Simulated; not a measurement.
**LaCl: stress in a strained cell**

LaCl is deformed so: equal xx and yy strain of +2 %. What stress and forces result, by LAPW, PAW and all-electron datasets made for the crystal?

Method: DFT PBEsol, scalar-relativistic.

## (1) The starting structure

It takes space group R-3m (No. 166, trigonal). Conventional cell: a = 4.103 Å, b = 4.103 Å, c = 27.596 Å, α = 90.00°, β = 90.00°, γ = 120.00°. Around La (site symmetry 3m) lie 3 Cl at 2.91 Å. Around Cl (site symmetry 3m) lie 3 La at 2.91 Å.

Coordinates:

```cif
data_structure
_symmetry_space_group_name_H-M 'P 1'
_symmetry_Int_Tables_number 1
_cell_length_a 9.4987
_cell_length_b 9.4987
_cell_length_c 9.4987
_cell_angle_alpha 24.943
_cell_angle_beta 24.943
_cell_angle_gamma 24.943
_cell_volume 134.08
loop_
_atom_site_label
_atom_site_type_symbol
_atom_site_fract_x
_atom_site_fract_y
_atom_site_fract_z
_atom_site_occupancy
La1 La 0.22101 0.22101 0.22101 1
La2 La 0.77899 0.77899 0.77899 1
Cl1 Cl 0.38430 0.38430 0.38430 1
Cl2 Cl 0.61570 0.61570 0.61570 1
```

Atoms are numbered in the order of the input: La1, La2, Cl3, Cl4.

## (2) The deformed structure

Space group R-3m before, R-3m after.

## (3) Full-potential LAPW

The input, input.yaml:

```yaml
crystal:
  lattice:
    - [2.0923269228, 1.2080055121, 9.19867]
    - [-2.0923269228, 1.2080055121, 9.19867]
    - [0.0, -2.4160110242, 9.19867]
  atoms:
    - { symbol: La, position: [0.22101, 0.22101, 0.22101] }
    - { symbol: La, position: [0.77899, 0.77899, 0.77899] }
    - { symbol: Cl, position: [0.3843, 0.3843, 0.3843] }
    - { symbol: Cl, position: [0.6157, 0.6157, 0.6157] }
kpoints:
  mp_grid: { grid: [8, 8, 8] }
  band_path:
    path:
      - [0.0, 0.0, 0.0]
      - [0.5, 0.5, 0.5]
      - [0.8218360166, 0.1781639834, 0.5]
      - [0.5, -0.1781639834, 0.1781639834]
      - [0.5, 0.0, 0.0]
      - [0.0, 0.0, 0.0]
      - [0.3390819917, -0.3390819917, 0.0]
      - [0.6609180083, 0.0, 0.3390819917]
      - [0.5, 0.0, 0.5]
    npoints: 5
scf:
  occupations: { method: fermi_dirac, width: 0.03 }
hamiltonian:
  xc: pbesol
  pseudopotentials: { kind: all_electron, lapw: { basis_error: 0.0005 } }
output:
  forces: true
  stress: true
  eigenvalues: true
```

Run with:

```console
$ dft run input.yaml --threads 1 --pin off --max-ram 4096MiB --backend cpu --events-out ev --progress --plain --runs-dir out
```

Standard output, shortened:

```text
LAPW: plane waves up to 6.953 Å⁻¹, error target 5.0e-4 eV per atom; small_component_spin mean_spin; Cl in spheres of 1.397 Å, 15 of its electrons in bands, Dirac shells []; La in spheres of 1.553 Å, 29 of its electrons in bands, Dirac shells []
[...]
Pseudopotentials: kind: all_electron
Pseudopotential: La, LAPW, valence charge 29, Koelling and Harmon's equation, gaussian nucleus
Pseudopotential: Cl, LAPW, valence charge 15, Koelling and Harmon's equation, gaussian nucleus
Functional definition: PBEsol
[...]
Crystal: 4 atoms, lattice volume = 139.500 Å³
Basis set: ecut = 184.19575463880247 eV, 807 PW (Γ), FFT grids on a1−a3, a2−a3, a3, exchange–correlation at level 2
Bands: 53, of which v1, the nominal top of the filled ones, is band 44 counted from 1 (43 counted from 0)
Symmetry: 12 space group operations
Space group: R-3m (ITA 166), of the structure as read, at distance tolerance 5.2e-5 Å
k-points: 65 of 512
[...]
SCF iter   1: F=—  HF=-487123.407191 eV  |F-HF|=—  |Δ(HF+E_count)|=         —  Δρ=1.61e-2  dr2=1.67e0  ethr=1.90e-3  ⟨swp⟩=2.0  Hψ=21860  notcnv=0
[...]
the basis was enlarged: its passes take 909.7 KiB over the memory plan, 1 of 1 planned eigensolver slots
[...]
SCF iter  11: F=-487122.993827 eV  HF=-487122.993827 eV  |F-HF|=3.49e-9  |Δ(HF+E_count)|=   2.03e-8  Δρ=4.53e-6  dr2=1.67e-8  ethr=8.68e-11  ⟨swp⟩=3.0  Hψ=10995  notcnv=0
[...]
NSCF: frozen V_eff on 41 k-points
SCF converged after 11 iterations
Free energy (F): -487122.993827 eV
[...]
E sigma→0 (E₀):  -487122.976586 eV
Entropy (-TS):   -0.034481 eV (-8.620 meV/atom)
Fermi energy:    9.056004 eV
[...]
--- Forces (eV/Å), atoms counted from 1 ---
  atom   1  La     0.00000000    -0.00000000     0.10248633
  atom   2  La    -0.00000000     0.00000000    -0.10248633
  atom   3  Cl    -0.00000000    -0.00000000     0.31306810
  atom   4  Cl     0.00000000     0.00000000    -0.31306810
[...]
--- Stress (GPa, compression-positive) ---
       -3.381306       0.000000       0.000000
        0.000000      -3.381306       0.000000
        0.000000       0.000000      -1.688111
  P = ⅓ Tr σ = -2.8169 GPa (-28.169 kbar)
--- Band table (eV; the first three rows and the last of 65) ---
[...]
```

Wall time 60 s (1 thread of Intel Xeon Platinum 8488C (Sapphire Rapids), shared host); peak memory 0.69 GiB.

Read from it: pressure -2.82 GPa; no gap; largest force 0.313 eV/Å.

## (4) Frozen-core PAW

The input, input.yaml:

```yaml
crystal:
  lattice:
    - [2.0923269228, 1.2080055121, 9.19867]
    - [-2.0923269228, 1.2080055121, 9.19867]
    - [0.0, -2.4160110242, 9.19867]
  atoms:
    - { symbol: La, position: [0.22101, 0.22101, 0.22101] }
    - { symbol: La, position: [0.77899, 0.77899, 0.77899] }
    - { symbol: Cl, position: [0.3843, 0.3843, 0.3843] }
    - { symbol: Cl, position: [0.6157, 0.6157, 0.6157] }
kpoints:
  mp_grid: { grid: [8, 8, 8] }
scf:
  occupations: { method: fermi_dirac, width: 0.03 }
hamiltonian:
  xc: pbesol
  pseudopotentials: { kind: paw }
output:
  forces: true
  stress: true
  eigenvalues: true
  efg: { contact_densities: true }
```

Run with:

```console
$ dft run input.yaml --threads 1 --pin off --max-ram 4096MiB --backend cpu --events-out ev --progress --plain --runs-dir out
```

Standard output:

```text
basis.fft_grid_basis auto: the FFT boxes are laid along the combinations [[1, 0, -1], [0, 1, -1], [0, 0, 1]] of the cell's own vectors, 4.185, 4.185 and 9.511 Å long. The dense box has 30×30×64 points. Along the cell's own vectors, as sized, it would have 64×64×64, 4.55 times as many. Of the 12 symmetry operations that the crystal satisfies within crystal.symmetry.tolerance (time reversal apart; of a slab, those that keep its plane) the dense box along the cell's own vectors carries 12, and the one as laid loses 8 of those. basis.fft_grid_basis: typed keeps the cell's own vectors: state it where this run's energies or levels are differenced outside the engine with another run's, or held beside a run that keeps those vectors.
La: output.efg is read without spin–orbit coupling, which moves field gradients at and beside such atoms by some per cent and up to a factor of two; PAW files take it under magnetization.noncollinear and magnetization.spin_orbit
Engine: dft
Pseudopotentials: kind: paw
Pseudopotential: La, paw, valence charge 11, recommended cutoff 420 eV (normal)
Pseudopotential: Cl, paw, valence charge 7, recommended cutoff 420 eV (normal)
[... 1 set-up line as earlier in the session ...]
  exchange = pbesol_x
  correlation = pbesol_c
Crystal: 4 atoms, lattice volume = 139.500 Å³
Basis set: ecut = 420 eV, 2713 PW (Γ), FFT grids on a1−a3, a2−a3, a3, exchange–correlation on 60×60×128 points (8 copies of the dense FFT grid, shifted against one another)
Bands: 22, of which v1, the nominal top of the filled ones, is band 18 counted from 1 (17 counted from 0)
[... 2 set-up lines as earlier in the session ...]
k-points: 65 of 512
Non-local potential: La, projectors of the file, l = 0: 3, l = 1: 2, l = 2: 2, l = 3: 3
Non-local potential: Cl, projectors of the file, l = 0: 2, l = 1: 2, l = 2: 2
PAW form: soft (Blöchl's): semilocal exchange-correlation on the pseudo side does not see the compensation charge
PAW frozen core: La, regenerated for the run's functional, and the local potential with it (the file was generated under x = pbe(κ = 0.804, μ = 0.2195149727645171), c = pbe(β = 0.06672455060314922))
PAW frozen core: Cl, regenerated for the run's functional, and the local potential with it (the file was generated under x = pbe(κ = 0.804, μ = 0.2195149727645171), c = pbe(β = 0.06672455060314922))
PAW one-centre angular grid: La, 590 points (default); XC on 64 Gauss nodes
PAW one-centre angular grid: Cl, 110 points (default); XC on 64 Gauss nodes
Initial density: superposition of atomic densities (neutral atoms: chi_scale 0, normalization atom), corrected by the library's trained network
Initial wavefunctions: pseudopotential atomic-orbital guess
Functional: x = pbesol(κ = 0.804, μ = 0.12345679012345678), c = pbesol(β = 0.046)
SCF iter   1: F=—  HF=-14449.629848 eV  |F-HF|=—  |Δ(HF+E_count)|=         —  Δρ=5.20e-3  dr2=2.21e-2  ethr=1.77e-3  ⟨swp⟩=7.6  Hψ=7367  notcnv=0
preconditioner: auto → LDOS  [metal: Δε(μ)=0.004 eV  Ē_g=11.121 eV  σ=0.030 eV  W_gap=0.03  n_scr=30 (ndim 8)  ℏωp=17.8 eV  f_vac=0.039  D(μ)=12.40/eV (n_scr^D=148)  β→1.0]
SCF iter   2: F=—  HF=-14449.630960 eV  |F-HF|=—  |Δ(HF+E_count)|=   1.11e-3  Δρ=1.52e-3  dr2=3.49e-3  ethr=6.15e-5  ⟨swp⟩=3.9  Hψ=3550  notcnv=0
SCF iter   3: F=—  HF=-14449.630659 eV  |F-HF|=—  |Δ(HF+E_count)|=   3.01e-4  Δρ=7.23e-4  dr2=1.15e-3  ethr=9.70e-6  ⟨swp⟩=4.0  Hψ=3004  notcnv=0  defer=2
SCF iter   4: F=—  HF=-14449.630441 eV  |F-HF|=—  |Δ(HF+E_count)|=   2.18e-4  Δρ=3.10e-4  dr2=1.47e-4  ethr=3.19e-6  ⟨swp⟩=2.8  Hψ=2521  notcnv=0
SCF iter   5: F=—  HF=-14449.630421 eV  |F-HF|=—  |Δ(HF+E_count)|=   1.93e-5  Δρ=9.88e-5  dr2=2.24e-5  ethr=4.08e-7  ⟨swp⟩=3.0  Hψ=2812  notcnv=0
SCF iter   6: F=—  HF=-14449.630408 eV  |F-HF|=—  |Δ(HF+E_count)|=   1.39e-5  Δρ=2.63e-5  dr2=1.05e-6  ethr=6.22e-8  ⟨swp⟩=2.2  Hψ=2139  notcnv=0
SCF iter   7: F=—  HF=-14449.630408 eV  |F-HF|=—  |Δ(HF+E_count)|=   9.98e-8  Δρ=1.07e-5  dr2=1.97e-7  ethr=2.91e-9  ⟨swp⟩=2.2  Hψ=2546  notcnv=0
SCF iter   8: F=-14449.630408 eV  HF=-14449.630408 eV  |F-HF|=1.04e-8  |Δ(HF+E_count)|=   1.07e-8  Δρ=2.87e-6  dr2=2.04e-8  ethr=2.78e-10  ⟨swp⟩=9.8  Hψ=6989  notcnv=0
SCF 1 converged in 8 iterations: F = -14449.630408 eV  dr2 = 2.04e-8
SCF converged after 8 iterations
Free energy (F): -14449.630408 eV
Harris-Foulkes:  -14449.630408 eV  (|F-HF|=1.04e-8)
Internal energy: -14449.595883 eV  (E = F + TS)
E sigma→0 (E₀):  -14449.613146 eV
Entropy (-TS):   -0.034524 eV (-8.631 meV/atom)
Fermi energy:    7.246249 eV
--- Per-component energies (eV) ---
  E_band       = -200.213040
  E_kinetic    = 700.384082
  E_local      = -1388.945149  (includes V_loc(G=0)·N_el)
  E_nonlocal   = 252.839889
  E_hartree    = 446.735038
  E_xc         = -485.010603
  E_vxc        = -532.365873  (∫ρ·V_xc dr)
  E_paw        = -11941.652395  (= ΣΔE_a)
  E_vpaw       = -125.596720  (= ΣTr[D̂ρ^β])
  E_aug_tail   = 0.000187  (compensation charges beyond the density's cutoff)
  E_ewald      = -2034.442815
  E_core_change = 0.495883  (= ΣΔE_core)
  E_smearing   = -0.034524  (= −TS)
  E_closure    = -0.000000  (closes the sum)
  Σ components = -14449.630408   (vs F -14449.630408, Δ=0.00e0)
--- Forces (eV/Å), atoms counted from 1 ---
  atom   1  La    -0.00000000    -0.00000000     0.10438091
  atom   2  La     0.00000000     0.00000000    -0.10438091
  atom   3  Cl     0.00000000     0.00000000     0.31573105
  atom   4  Cl    -0.00000000    -0.00000000    -0.31573105
  max |Σ_I F_I| component: 9.25e-18 eV/Å
--- Stress (GPa, compression-positive) ---
       -3.394309       0.000000       0.000000
        0.000000      -3.394309       0.000000
        0.000000       0.000000      -1.702248
  P = ⅓ Tr σ = -2.8303 GPa (-28.303 kbar)
--- PAW observables at the nuclei: V_zz in 10²¹ V/m², potentials from the cell's mean, atoms counted from 1 ---
  atom   1  La V_zz =    -0.973968   η = 0.0000   by run symmetry: allowed
            electrostatic potential = -9870.701543 V   contact ρ = 2244030.655552 e/Å³
  atom   2  La V_zz =    -0.973968   η = 0.0000   by run symmetry: allowed
            electrostatic potential = -9870.701543 V   contact ρ = 2244030.655552 e/Å³
  atom   3  Cl V_zz =    -1.135854   η = 0.0000   by run symmetry: allowed
            electrostatic potential = -1776.067401 V   contact ρ = 24018.152193 e/Å³
  atom   4  Cl V_zz =    -1.135854   η = 0.0000   by run symmetry: allowed
            electrostatic potential = -1776.067401 V   contact ρ = 24018.152193 e/Å³
--- Band table (eV; the first three rows and the last of 65) ---
  k-point 0: bands = ["-26.0474", "-25.9819", "-10.4400", "-10.0981", "-9.5266", "-9.5266", "-9.4378", "-9.4378", "-8.7044", "-8.3665", "1.7200", "2.4945", "2.4945", "2.6319", "2.6724", "2.6724", "5.9092", "6.9155", "8.3207", "8.3207", "8.3293", "8.3997"]
  k-point 1: bands = ["-26.0398", "-25.9787", "-10.3949", "-10.1475", "-9.6023", "-9.5474", "-9.5137", "-9.4487", "-8.6206", "-8.3893", "1.7945", "2.3995", "2.4814", "2.5540", "2.6816", "2.6876", "6.1591", "6.9088", "7.8472", "8.3115", "8.4020", "8.4284"]
  k-point 2: bands = ["-26.0205", "-25.9716", "-10.3218", "-10.2434", "-9.8537", "-9.5954", "-9.5028", "-9.4766", "-8.5296", "-8.4435", "1.8479", "2.2325", "2.4343", "2.4546", "2.6870", "2.7652", "6.5858", "6.9443", "7.3784", "8.3088", "8.3448", "8.4550"]
  k-point 64: bands = ["-26.0474", "-25.9820", "-10.3755", "-10.1890", "-9.5265", "-9.5265", "-9.4380", "-9.4380", "-8.5680", "-8.4764", "1.7789", "2.5123", "2.5229", "2.5229", "2.6427", "2.6427", "6.2204", "6.8054", "8.3015", "8.3015", "8.3352", "8.4039"]
```

It took 12 s on 1 thread of Intel Xeon Platinum 8488C (Sapphire Rapids), shared host; peak memory 0.6 GiB.

Read from it: pressure -2.83 GPa; no gap; largest force 0.316 eV/Å; Vzz La1 -0.97 (η = 0.00), Cl3 -1.14 (η = 0.00) (10²¹ V/m²).

## (5) Datasets made for this crystal

input.yaml: that of step 4 with these lines changed.

```diff
@@ -16,3 +16,3 @@
   xc: pbesol
-  pseudopotentials: { kind: paw }
+  pseudopotentials: { kind: all_electron, datasets: crystal }
 output:
```

Run with:

```console
$ dft run input.yaml --threads 1 --pin off --max-ram 4096MiB --backend cpu --events-out ev --progress --plain --runs-dir out
```

Standard output, shortened:

```text
[...]
band count auto-derived: 43 (N_el = 36.0; filled up to band 18; 22 by the electrons, moments and atoms)
La: output.efg is read without spin–orbit coupling, which moves field gradients at and beside such atoms by some per cent and up to a factor of two; PAW files take it under magnetization.noncollinear and magnetization.spin_orbit
[...]
[... 1 set-up line as earlier in the session ...]
Pseudopotential: La, paw, valence charge 11, recommended cutoff 240 eV (normal), Koelling and Harmon's equation, gaussian nucleus
Pseudopotential: Cl, paw, valence charge 7, recommended cutoff 240 eV (normal), Koelling and Harmon's equation, gaussian nucleus
[... 1 set-up line as earlier in the session ...]
[...]
Crystal: 4 atoms, lattice volume = 139.500 Å³
Basis set: ecut = 240 eV, 1151 PW (Γ), FFT grids on a1−a3, a2−a3, a3, exchange–correlation on 48×48×100 points (8 copies of the dense FFT grid, shifted against one another)
[...]
--- Stress (GPa, compression-positive) ---
       -3.380549       0.000000       0.000000
        0.000000      -3.380549       0.000000
        0.000000       0.000000      -1.687824
  P = ⅓ Tr σ = -2.8163 GPa (-28.163 kbar)
--- PAW observables at the nuclei: V_zz in 10²¹ V/m², potentials from the cell's mean, atoms counted from 1 ---
  atom   1  La V_zz =    -1.011837   η = 0.0000   by run symmetry: allowed
            electrostatic potential = -9868.547541 V   contact ρ = 2243579.126985 e/Å³
  atom   2  La V_zz =    -1.011837   η = 0.0000   by run symmetry: allowed
            electrostatic potential = -9868.547541 V   contact ρ = 2243579.126985 e/Å³
  atom   3  Cl V_zz =    -1.130550   η = 0.0000   by run symmetry: allowed
            electrostatic potential = -1774.637687 V   contact ρ = 24042.782298 e/Å³
  atom   4  Cl V_zz =    -1.130550   η = 0.0000   by run symmetry: allowed
            electrostatic potential = -1774.637687 V   contact ρ = 24042.782298 e/Å³
--- Band table (eV; the first three rows and the last of 65) ---
[...]
```

It took 34 s on 1 thread of Intel Xeon Platinum 8488C (Sapphire Rapids), shared host; peak memory 1 GiB.

This run gives: pressure -2.82 GPa; no gap; largest force 0.313 eV/Å; Vzz La1 -1.01 (η = 0.00), Cl3 -1.13 (η = 0.00) (10²¹ V/m²).

## (6) Side by side

Stress (GPa, compression positive):

```tsv
method	xx	yy	zz	yz	xz	xy
LAPW	-3.38	-3.38	-1.69	0.00	0.00	0.00
PAW	-3.39	-3.39	-1.70	0.00	0.00	0.00
crystal datasets	-3.38	-3.38	-1.69	0.00	0.00	0.00
```

Forces (eV/Å):

```tsv
atom	LAPW x	LAPW y	LAPW z	PAW x	PAW y	PAW z	crystal datasets x	crystal datasets y	crystal datasets z
La1	0.000	0.000	0.102	0.000	0.000	0.104	0.000	0.000	0.102
La2	0.000	0.000	-0.102	0.000	0.000	-0.104	0.000	0.000	-0.102
Cl3	0.000	0.000	0.313	0.000	0.000	0.316	0.000	0.000	0.313
Cl4	0.000	0.000	-0.313	0.000	0.000	-0.316	0.000	0.000	-0.313
```

| method | pressure (GPa) | largest force (eV/Å) | Vzz La1 (10²¹ V/m²) | Vzz Cl3 (10²¹ V/m²) | SCF cycles, by the record's count |
| --- | --- | --- | --- | --- | --- |
| LAPW | -2.82 | 0.313 | – | – | 11 |
| PAW | -2.83 | 0.316 | -0.97 | -1.14 | 8 |
| crystal datasets | -2.82 | 0.313 | -1.01 | -1.13 | 10 |

## (7) Results

| quantity | value |
| --- | --- |
| pressure | LAPW -2.82, PAW -2.83, crystal datasets -2.82 GPa |
| largest shear or deviatoric stress (LAPW) | 1.13 GPa |

What this shows: The largest part of the stress beyond the pressure is 1.13 GPa in size, in the zz component; the atoms are carried along and not relaxed. No run of the undeformed cell stands beside it, so pressure and stress hold what the given cell had before the change, as far as its symmetry allows. PAW: stress within 0.02 GPa of LAPW, forces within 3 meV/Å. Crystal datasets: stress within 0.01 GPa of LAPW, forces within 1 meV/Å. Spin-orbit coupling is left out, though the cell holds La; in elements this heavy it can shift bands and gaps by tenths of an eV.
